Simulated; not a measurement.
# AlGaAs2: a stacking-fault curve, part 2 of 2

Aim: for AlGaAs2, slide the crystal rigidly across a (0 1 -1) plane.

DFT r2SCAN, scalar-relativistic, plane waves, PAW.

### 7 f = 0.667

The input, input.yaml:

```yaml
crystal:
  lattice:
    - [2.0059055884, -3.4743303943, 0.0]
    - [2.0059055884, -1.1581101314, -6.5502503473]
    - [12.7042024537, 0.3858822958, -4.3670519066]
  atoms:
    - { symbol: Al, position: [0.1802050887, -0.151834538, 0.2290838174] }
    - { symbol: Al, position: [0.2913050887, -0.3740678713, 0.5624171508] }
    - { symbol: Al, position: [0.4024050887, -0.5963012046, 0.8957504841] }
    - { symbol: Ga, position: [0.6252194623, 0.4576454232, 0.0625864645] }
    - { symbol: Ga, position: [-0.2636805377, 0.2354120899, 0.3959197979] }
    - { symbol: Ga, position: [-0.1525805377, 0.0131787565, 0.7292531312] }
    - { symbol: As, position: [-0.4585293942, 0.0004033719, 0.9374705565] }
    - { symbol: As, position: [0.3192706058, 0.4448700386, 0.2708038898] }
    - { symbol: As, position: [0.4303706058, 0.2226367052, 0.6041372231] }
    - { symbol: As, position: [0.7641281744, 0.0548047407, 0.1042594949] }
    - { symbol: As, position: [-0.1247718256, -0.1674285927, 0.4375928282] }
    - { symbol: As, position: [-0.0136718256, -0.389661926, 0.7709261616] }
basis:
  ecutwfc: 500
kpoints:
  mp_grid: { grid: [7, 4, 3] }
hamiltonian:
  xc: r2scan
scf:
  occupations: { method: gaussian, width: 0.05 }
output:
  forces: true
  stress: true
  eigenvalues: true
  write_density: true
  write_potential: true
  elf: true
  volumetric_format: npy
```

On the command line:

```
$ dft run input.yaml --threads 2 --pin off --max-ram 5120MiB --backend cpu --events-out ev --progress --plain --runs-dir out
```

The log of the run:

```text
Warning: RAYON_NUM_THREADS=2 ignored (pool sized by the plan → 2); use --threads N
Engine: dft, x86_64-unknown-linux-gnu
Pseudopotentials: kind: paw
Pseudopotential: Al, paw, valence charge 3, recommended cutoff 500 eV (meta_gga), Al.paw
Pseudopotential: Ga, paw, valence charge 13, recommended cutoff 500 eV (meta_gga), Ga.paw
Pseudopotential: As, paw, valence charge 15, recommended cutoff 500 eV (meta_gga), As.paw
Functional definition: r2SCAN
  parameter k0 = 0.174
  parameter k1 = 0.065
  parameter a1 = 4.9479
  exchange = r2scan_x(k0 = k0, k1 = k1, a1 = a1)
  correlation = r2scan_c
Crystal: 12 atoms, lattice volume = 273.899 Å³
Basis set: ecut = 500 eV, 6949 PW (Γ), exchange–correlation on 120×216×400 points (64 copies of the dense FFT grid, shifted against one another)
Bands: 83, of which v1, the nominal top of the filled ones, is band 69 counted from 1 (68 counted from 0)
Symmetry: 1 space group operations
Space group: P1 (ITA 1), of the structure as read, at distance tolerance 6.5e-5 Å
k-points: 43 of 84 (time reversal used)
Non-local potential: Al, projectors of the file, l = 0: 2, l = 1: 2, l = 2: 1
Non-local potential: Ga, projectors of the file, l = 0: 2, l = 1: 2, l = 2: 3, l = 3: 1
Non-local potential: As, projectors of the file, l = 0: 2, l = 1: 2, l = 2: 3, l = 3: 1
PAW form: soft (Blöchl's): semilocal exchange-correlation on the pseudo side does not see the compensation charge
PAW frozen core: Al, regenerated for the run's functional (the file was generated under x = pbe(κ = 0.804, μ = 0.2195149727645171), c = pbe(β = 0.06672455060314922))
PAW frozen core: Ga, regenerated for the run's functional (the file was generated under x = pbe(κ = 0.804, μ = 0.2195149727645171), c = pbe(β = 0.06672455060314922))
PAW frozen core: As, regenerated for the run's functional (the file was generated under x = pbe(κ = 0.804, μ = 0.2195149727645171), c = pbe(β = 0.06672455060314922))
PAW one-centre angular grid: Al, 302 points (default); XC on 160 Gauss nodes
PAW one-centre angular grid: Ga, 590 points (default); XC on 160 Gauss nodes
PAW one-centre angular grid: As, 590 points (default); XC on 160 Gauss nodes
Initial density: superposition of atomic densities (neutral atoms: chi_scale 0, normalization atom), corrected by the library's trained network
Initial wavefunctions: pseudopotential atomic-orbital guess
Functional: x = r2scan, c = r2scan; τ floored in thin density (d = 2e-4 eV/Å³)
SCF iter   1: F=—  HF=-42181.831342 eV  |F-HF|=—  |Δ(HF+E_count)|=         —  Δρ=6.75e-3  dr2=1.59e-1  dr2_τ=3.33e-2  ethr=1.77e-3  ⟨swp⟩=6.0  Hψ=13278  notcnv=0  defer=61
preconditioner: auto → LDOS  [metal: Δε(μ)=0.037 eV  Ē_g=12.813 eV  σ=0.050 eV  W_gap=0.39  n_scr=66 (ndim 8)  ℏωp=19.8 eV  f_vac=0.035  D(μ)=3.33/eV (n_scr^D=10)  β→1.0]
SCF iter   2: F=—  HF=-42181.985016 eV  |F-HF|=—  |Δ(HF+E_count)|=   1.54e-1  Δρ=5.36e-3  dr2=1.03e-1  dr2_τ=6.53e-4  ethr=1.15e-4  ⟨swp⟩=3.0  Hψ=7657  notcnv=0  defer=318
SCF iter   3: F=—  HF=-42181.915022 eV  |F-HF|=—  |Δ(HF+E_count)|=   7.00e-2  Δρ=1.80e-3  dr2=9.95e-3  dr2_τ=6.04e-5  ethr=7.50e-5  ⟨swp⟩=3.0  Hψ=6699  notcnv=0  defer=318
SCF iter   4: F=—  HF=-42181.910553 eV  |F-HF|=—  |Δ(HF+E_count)|=   4.47e-3  Δρ=3.83e-4  dr2=8.62e-4  dr2_τ=8.39e-6  ethr=7.21e-6  ⟨swp⟩=2.0  Hψ=5200  notcnv=0  defer=318
SCF iter   5: F=—  HF=-42181.910161 eV  |F-HF|=—  |Δ(HF+E_count)|=   3.92e-4  Δρ=1.32e-4  dr2=7.43e-5  dr2_τ=5.58e-7  ethr=6.25e-7  ⟨swp⟩=2.0  Hψ=6220  notcnv=0  defer=318
SCF iter   6: F=—  HF=-42181.910096 eV  |F-HF|=—  |Δ(HF+E_count)|=   6.49e-5  Δρ=7.65e-5  dr2=2.23e-5  dr2_τ=1.12e-7  ethr=5.39e-8  ⟨swp⟩=2.0  Hψ=5248  notcnv=0  defer=318
SCF iter   7: F=—  HF=-42181.910098 eV  |F-HF|=—  |Δ(HF+E_count)|=   2.33e-6  Δρ=3.62e-5  dr2=1.02e-5  dr2_τ=2.82e-8  ethr=1.61e-8  ⟨swp⟩=2.0  Hψ=4930  notcnv=0  defer=318
SCF iter   8: F=—  HF=-42181.910096 eV  |F-HF|=—  |Δ(HF+E_count)|=   2.07e-6  Δρ=1.96e-5  dr2=2.65e-6  dr2_τ=4.18e-9  ethr=7.39e-9  ⟨swp⟩=2.0  Hψ=4930  notcnv=0  defer=318
SCF iter   9: F=—  HF=-42181.910096 eV  |F-HF|=—  |Δ(HF+E_count)|=   2.08e-7  Δρ=7.63e-6  dr2=5.00e-7  dr2_τ=2.14e-9  ethr=1.92e-9  ⟨swp⟩=2.0  Hψ=4661  notcnv=0  defer=318
SCF iter  10: F=-42181.910096 eV  HF=-42181.910096 eV  |F-HF|=2.70e-8  |Δ(HF+E_count)|=   8.16e-8  Δρ=2.98e-6  dr2=4.39e-8  dr2_τ=3.88e-10  ethr=7.25e-11  ⟨swp⟩=12.9  Hψ=27054  notcnv=0
SCF 1 converged in 10 iterations: F = -42181.910096 eV  dr2 = 4.39e-8
SCF converged after 10 iterations
Free energy (F): -42181.910096 eV
Harris-Foulkes:  -42181.910096 eV  (|F-HF|=2.70e-8)
Internal energy: -42181.905760 eV  (E = F + TS)
E sigma→0 (E₀):  -42181.907928 eV
Entropy (-TS):   -0.004337 eV (-0.361 meV/atom)
Fermi energy:    7.478683 eV
--- Per-component energies (eV) ---
  E_band       = -1863.283718
  E_kinetic    = 1032.584185
  E_local      = -18900.695201  (includes V_loc(G=0)·N_el)
  E_nonlocal   = -2711.647719
  E_hartree    = 9707.761217
  E_xc         = -741.344580
  E_vxc        = -776.529772  (∫ρ·V_xc dr)
  E_paw        = -18515.663597  (= ΣΔE_a)
  E_vpaw       = 37.841275  (= ΣTr[D̂ρ^β])
  E_aug_tail   = -0.000153  (compensation charges beyond the density's cutoff)
  E_vtau       = 39.642471  (kinetic-family band-sum trace: ∫τ·v_τ [+ j·A + Jᵃ·Aᵃ] dr)
  E_ewald      = -12042.015932
  E_core_change = -10.883980  (= ΣΔE_core)
  E_smearing   = -0.004337  (= −TS)
  E_closure    = 0.000000  (closes the sum)
  Σ components = -42181.910096   (vs F -42181.910096, Δ=0.00e0)
--- Forces (eV/Å), atoms counted from 1 ---
  atom   1  Al     0.17313438     0.10158805     0.36035641
  atom   2  Al    -0.13113532    -0.07412501     0.05504752
  atom   3  Al     0.26780769     0.15509010    -0.45601564
  atom   4  Ga    -0.27673054    -0.16209402    -0.54192976
  atom   5  Ga     0.00227310     0.00050040     0.03254924
  atom   6  Ga    -0.17599557    -0.10428717    -0.06722781
  atom   7  As     0.34314502     0.20609789     0.05323808
  atom   8  As     0.27435158     0.16211770     0.11765933
  atom   9  As    -0.08882635    -0.04939636    -0.04321710
  atom  10  As    -0.13649530    -0.08284329     0.86214381
  atom  11  As     0.06695643     0.03211549    -0.02491841
  atom  12  As    -0.31846880    -0.18474564    -0.34769163
  max |Σ_I F_I| component: 1.81e-5 eV/Å
--- Stress (GPa, compression-positive) ---
        1.164016       1.347465       1.734709
        1.347464      -0.366310       0.994195
        1.734707       0.994197       0.522785
  P = ⅓ Tr σ = 0.4402 GPa (4.402 kbar)
--- Band table (eV; the first three rows and the last of 43) ---
  k-point 0: bands = ["-28.9195", "-28.8975", "-28.8955", "-28.8718", "-28.8626", "-28.8488", "-28.8147", "-28.8059", "-28.7600", "-28.7491", "-28.5677", "-28.5624", "-28.5572", "-28.5546", "-28.5372", "-28.5260", "-28.5255", "-28.5233", "-28.5225", "-28.5224", "-28.4599", "-28.4517", "-28.4411", "-28.4305", "-28.4292", "-28.3818", "-28.3757", "-28.3672", "-28.3568", "-28.3565", "-8.0860", "-8.0585", "-8.0412", "-8.0017", "-7.9981", "-7.9861", "-7.9727", "-7.9665", "-7.9610", "-7.9484", "-7.9473", "-7.9463", "-7.9281", "-7.8905", "-7.8704", "-5.9165", "-4.9813", "-4.7700", "-3.9932", "-3.8000", "-2.9667", "0.3863", "0.7616", "0.9940", "2.1915", "2.8561", "3.5515", "3.7215", "4.5105", "4.8097", "5.1091", "5.1647", "5.5441", "5.7370", "6.1095", "6.2019", "6.6223", "7.0528", "7.6944", "7.8362", "9.2357", "9.5989", "9.7524", "10.0320", "10.4044", "10.4967", "10.9832", "11.2467", "11.3865", "12.0540", "12.2335", "12.3539", "12.4998"]
  k-point 1: bands = ["-28.9195", "-28.8975", "-28.8955", "-28.8718", "-28.8626", "-28.8488", "-28.8147", "-28.8059", "-28.7600", "-28.7491", "-28.5677", "-28.5624", "-28.5572", "-28.5546", "-28.5372", "-28.5260", "-28.5255", "-28.5233", "-28.5225", "-28.5224", "-28.4599", "-28.4517", "-28.4411", "-28.4305", "-28.4292", "-28.3818", "-28.3757", "-28.3672", "-28.3568", "-28.3565", "-8.0866", "-8.0568", "-8.0422", "-8.0018", "-8.0006", "-7.9848", "-7.9710", "-7.9668", "-7.9610", "-7.9484", "-7.9477", "-7.9457", "-7.9286", "-7.8905", "-7.8704", "-5.8123", "-5.3917", "-4.3343", "-3.9721", "-3.8529", "-3.0743", "0.2690", "0.7743", "1.0761", "2.2352", "2.8101", "3.6200", "3.8581", "4.5466", "4.8254", "5.1289", "5.1873", "5.4135", "5.6345", "5.9550", "6.3907", "6.4299", "6.8881", "7.8397", "8.0290", "9.0638", "9.7208", "9.8446", "10.1368", "10.2704", "10.3633", "11.0443", "11.1889", "11.4784", "11.8011", "12.1317", "12.4340", "12.5848"]
  k-point 2: bands = ["-28.9195", "-28.8975", "-28.8955", "-28.8718", "-28.8626", "-28.8488", "-28.8147", "-28.8059", "-28.7600", "-28.7491", "-28.5677", "-28.5624", "-28.5572", "-28.5546", "-28.5372", "-28.5260", "-28.5255", "-28.5233", "-28.5225", "-28.5224", "-28.4599", "-28.4517", "-28.4411", "-28.4305", "-28.4292", "-28.3818", "-28.3757", "-28.3672", "-28.3568", "-28.3565", "-8.0867", "-8.0571", "-8.0403", "-8.0018", "-7.9981", "-7.9871", "-7.9716", "-7.9664", "-7.9610", "-7.9484", "-7.9475", "-7.9459", "-7.9284", "-7.8906", "-7.8703", "-5.7351", "-5.1698", "-4.4789", "-4.2931", "-3.9590", "-3.0485", "0.3854", "0.9207", "1.3589", "1.9939", "3.3582", "3.7420", "4.2063", "4.4042", "4.5627", "5.0536", "5.1165", "5.5744", "5.7749", "5.8276", "6.0160", "6.4573", "7.0180", "7.3858", "7.8847", "9.0068", "9.2985", "9.5447", "9.9162", "10.1997", "10.3321", "10.7009", "11.2766", "11.6481", "11.7478", "12.2282", "12.3027", "12.5810"]
  k-point 42: bands = ["-28.9173", "-28.8977", "-28.8907", "-28.8715", "-28.8698", "-28.8486", "-28.8158", "-28.8039", "-28.7600", "-28.7488", "-28.5669", "-28.5628", "-28.5561", "-28.5550", "-28.5371", "-28.5254", "-28.5252", "-28.5237", "-28.5228", "-28.5220", "-28.4598", "-28.4515", "-28.4415", "-28.4296", "-28.4291", "-28.3817", "-28.3754", "-28.3677", "-28.3571", "-28.3553", "-8.1007", "-8.0653", "-8.0367", "-8.0106", "-7.9805", "-7.9717", "-7.9686", "-7.9653", "-7.9644", "-7.9591", "-7.9451", "-7.9384", "-7.9352", "-7.8836", "-7.8806", "-4.3990", "-4.1821", "-4.0104", "-3.8908", "-3.8034", "-3.3359", "0.4464", "0.8621", "1.0292", "1.5329", "1.7082", "1.9812", "2.9597", "3.6266", "3.8720", "4.2065", "4.4359", "4.6756", "4.7737", "4.9417", "5.4632", "5.6221", "6.0963", "6.7072", "7.4648", "7.7992", "9.3652", "9.6804", "10.1435", "10.3694", "10.6441", "10.7168", "10.9082", "11.5361", "12.0894", "12.4545", "12.9530", "13.2739"]
```

It took 70 s on 2 threads of Intel Xeon 6975P-C (Granite Rapids), shared host; peak memory 1.7 GiB.

The maps below are laid out on this run's own conventional cell (a, b, c = 13.304, 4.012, 10.272 Å).

Density in a lattice plane of the grid's cell (edges 13.30 and 10.27 Å, at 0.052 of the third edge), which holds Al and Ga and As.

Ten even steps from ' ' (0.01 e/Å³) to '@' (38.72 e/Å³):
```
                      **::                      
                                                
        ....                                    
        --==      ##                            
                  ::                            
                                          ..++  
                                            ::  
                                                
                              **::      ..      
                                      --==      
                ....                            
                --==                            
                                                
  ..++                                          
    ::      @@::                                
                                                
```
Columns run along the first of these edges and rows up along the second, over one cell in 24 and 16 even steps from the bottom left corner. Atoms in the plane (fractional): Al at (0.54, 0.23), Al at (0.09, 0.56), Al at (0.65, 0.90), Ga at (0.26, 0.06), Ga at (0.82, 0.40), Ga at (0.37, 0.73), As at (0.47, 0.94), As at (0.36, 0.27), As at (0.91, 0.60), As at (0.08, 0.10), As at (0.64, 0.44), As at (0.19, 0.77).

ELF in the same plane.

Ten even steps from '0' (0.01) to '9' (0.93):
```
121012221662389106630000
000465411575688001200000
003643662257653233100000
004621751013100121001332
526986741022000000005666
971786322221000100026415
961021000100015652027537
730220000000046566425877
112210012100155128310242
000000156652278567200220
000000364378469864222210
144200462279211410011100
576542477677001200000001
642562125311222100000002
653762102246410014420002
577632223587764368741001
```
Columns run along the first of these edges and rows up along the second, over one cell in 24 and 16 even steps from the bottom left corner. Atoms in the plane (fractional): Al at (0.54, 0.23), Al at (0.09, 0.56), Al at (0.65, 0.90), Ga at (0.26, 0.06), Ga at (0.82, 0.40), Ga at (0.37, 0.73), As at (0.47, 0.94), As at (0.36, 0.27), As at (0.91, 0.60), As at (0.08, 0.10), As at (0.64, 0.44), As at (0.19, 0.77).

Both are smooth fields of the valence electrons: close to the nuclei they are not physical.

The highest ELF values outside the cores: 0.93 on the Al–As line, 0.9 Å from Al; 0.83 beside Al, off the lines to its neighbours, 1.1 Å from Al; 0.79 beside As, off the lines to its neighbours, 1.0 Å from As.

### 8 Point f = 0.833

The input, input.yaml:

```yaml
crystal:
  lattice:
    - [2.0059055884, -3.4743303943, 0.0]
    - [2.0059055884, -1.1581101314, -6.5502503473]
    - [13.3725701957, -0.3858822958, -5.4583236144]
  atoms:
    - { symbol: Al, position: [0.1420397247, -0.189999902, 0.2290838174] }
    - { symbol: Al, position: [0.1976063913, -0.4677665686, 0.5624171508] }
    - { symbol: Al, position: [0.253173058, -0.7455332353, 0.8957504841] }
    - { symbol: Ga, position: [0.6147925573, 0.4472185182, 0.0625864645] }
    - { symbol: Ga, position: [-0.329640776, 0.1694518515, 0.3959197979] }
    - { symbol: Ga, position: [-0.2740741094, -0.1083148151, 0.7292531312] }
    - { symbol: As, position: [-0.6147119889, -0.1557792228, 0.9374705565] }
    - { symbol: As, position: [0.2741546778, 0.3997541105, 0.2708038898] }
    - { symbol: As, position: [0.3297213444, 0.1219874439, 0.6041372231] }
    - { symbol: As, position: [0.7467585425, 0.0374351088, 0.1042594949] }
    - { symbol: As, position: [-0.1976747908, -0.2403315579, 0.4375928282] }
    - { symbol: As, position: [-0.1421081242, -0.5180982245, 0.7709261616] }
basis:
  ecutwfc: 500
kpoints:
  mp_grid: { grid: [7, 4, 3] }
hamiltonian:
  xc: r2scan
scf:
  occupations: { method: gaussian, width: 0.05 }
output:
  forces: true
  stress: true
  eigenvalues: true
```

On the command line:

```
$ dft run input.yaml --threads 2 --pin off --max-ram 5120MiB --backend cpu --events-out ev --progress --plain --runs-dir out
```

The log of the run (excerpt; [...] marks lines left out):

```text
Warning: RAYON_NUM_THREADS=2 ignored (pool sized by the plan → 2); use --threads N
[...]
Pseudopotentials: kind: paw
Pseudopotential: Al, paw, valence charge 3, recommended cutoff 500 eV (meta_gga), Al.paw
Pseudopotential: Ga, paw, valence charge 13, recommended cutoff 500 eV (meta_gga), Ga.paw
Pseudopotential: As, paw, valence charge 15, recommended cutoff 500 eV (meta_gga), As.paw
Functional definition: r2SCAN
[...]
Crystal: 12 atoms, lattice volume = 273.899 Å³
Basis set: ecut = 500 eV, 6963 PW (Γ), exchange–correlation on 120×216×432 points (64 copies of the dense FFT grid, shifted against one another)
Bands: 83, of which v1, the nominal top of the filled ones, is band 69 counted from 1 (68 counted from 0)
Symmetry: 1 space group operations
Space group: P1 (ITA 1), of the structure as read, at distance tolerance 6.5e-5 Å
k-points: 43 of 84 (time reversal used)
[...]
SCF converged after 9 iterations
Free energy (F): -42183.284234 eV
[...]
E sigma→0 (E₀):  -42183.284060 eV
Entropy (-TS):   -0.000350 eV (-0.029 meV/atom)
Fermi energy:    7.819571 eV
[...]
--- Forces (eV/Å), atoms counted from 1 ---
  atom   1  Al     0.22533736     0.45098581     0.17386448
  atom   2  Al    -0.14022533     0.08988077     0.22897150
  atom   3  Al    -0.75668563    -0.49125936     0.63720636
  atom   4  Ga     0.69140272     0.27505200    -1.04633136
  atom   5  Ga     0.17513264     0.21391883    -0.18640940
  atom   6  Ga     0.20035622     0.15708065    -0.38281067
  atom   7  As    -0.98811146    -0.18908926     1.49322034
  atom   8  As     0.26072633    -0.25048541    -0.02950773
[...]
--- Stress (GPa, compression-positive) ---
        3.642303       0.540346      -0.976363
        0.540338       0.453114      -0.902145
       -0.976370      -0.902165      -0.690662
  P = ⅓ Tr σ = 1.1349 GPa (11.349 kbar)
--- Band table (eV; the first three rows and the last of 43) ---
[...]
```

It took 47 s on 2 threads of Intel Xeon 6975P-C (Granite Rapids), shared host; peak memory 1.7 GiB.

### 9 All points together

All points in order; energies are free energies above the reference cell:

| f | γ (mJ/m²) | shear traction (GPa) | gap on the mesh (eV) |
| --- | --- | --- | --- |
| 0.000 | 0 | 0.0 | 1.34 |
| 0.167 | 5471 | 49.6 | 0.00 |
| 0.333 | 6012 | 22.4 | 0.00 |
| 0.500 | 3639 | -42.3 | 0.00 |
| 0.667 | 2432 | 3.5 | 0.00 |
| 0.833 | 1607 | -11.1 | 0.12 |

Where the gap reads zero, the mesh chosen for the insulator is on the coarse side.

### 10 Outcome

What follows sums up all 2 parts.

| quantity | value |
| --- | --- |
| highest fault energy sampled | 6012 mJ/m² at f = 0.333 |
| largest shear traction sampled | 49.6 GPa |

**Reading.** The highest point computed is 6012 mJ/m², at f = 0.333; the true top can lie between points. The values are for rigid blocks: relaxation normal to the plane would bring them down. The gap on the mesh, 1.34 eV at the start, reads zero at f = 0.167. Where forces pass 15 eV/Å atoms stand far too close, the PAW spheres overlap strongly and those numbers are rough.
